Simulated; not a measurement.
Wanted: the native input for a run.

```yaml
Task: single point
Functional: PBE
Potentials_or_basis: built-in PAW
Cutoff: "420 eV (not typed: the program's choice for these potentials)"
k_mesh: 10 × 10 × 10
Occupations: fermi-dirac, width 0.05 eV
Spin: no spin polarisation
```

BaB2Rh2:

```
Ba Rh B
1.0
    -1.95750    1.95750    5.62500
     1.95750   -1.95750    5.62500
     1.95750    1.95750   -5.62500
Ba Rh B
1 2 2
Cartesian
  0.0429 0.0378 0.0284
  1.9234 -0.0680 2.8749
  -0.0239 1.9632 2.7993
  -0.0023 -0.0142 7.6345
  0.0533 -0.0249 3.5310
```

The cell isn't the ideal one: atoms moved at random, drawn with an rms of 0.05 Å.

These files were run (other wordings do the same):

input.yaml

```yaml
crystal:
  lattice:
    - [-1.9575, 1.9575, 5.625]
    - [1.9575, -1.9575, 5.625]
    - [1.9575, 1.9575, -5.625]
  atoms:
    - { symbol: Ba, position: [0.01219, 0.013474, 0.020618] }
    - { symbol: Rh, position: [0.238175, 0.746821, 0.47391] }
    - { symbol: Rh, position: [0.750277, 0.242735, 0.495351] }
    - { symbol: B, position: [0.674991, 0.678028, -0.004228] }
    - { symbol: B, position: [0.307499, 0.32748, 0.007249] }
hamiltonian:
  xc: pbe
  pseudopotentials: { kind: paw }
kpoints:
  mp_grid: { grid: [10, 10, 10] }
scf:
  occupations: { method: fermi_dirac, width: 0.05 }
output:
  forces: true
  stress: true
  eigenvalues: true
```

Potentials or basis: built-in PAW.

Run with:

```sh
$ dft run input.yaml --threads 2 --pin off --max-ram 5120MiB --backend cpu --events-out ev --progress --plain --runs-dir out
```

Results of the run:

| Quantity | Value |
| --- | --- |
| Pressure | 3.2 GPa |
| Largest force | 1.733 eV/Å |
| Band gap on the k mesh | none (metal or under the smearing width) |

Run time: 48 s on 2 threads of Arm Neoverse V2 (shared host), peak memory 1.1 GiB.
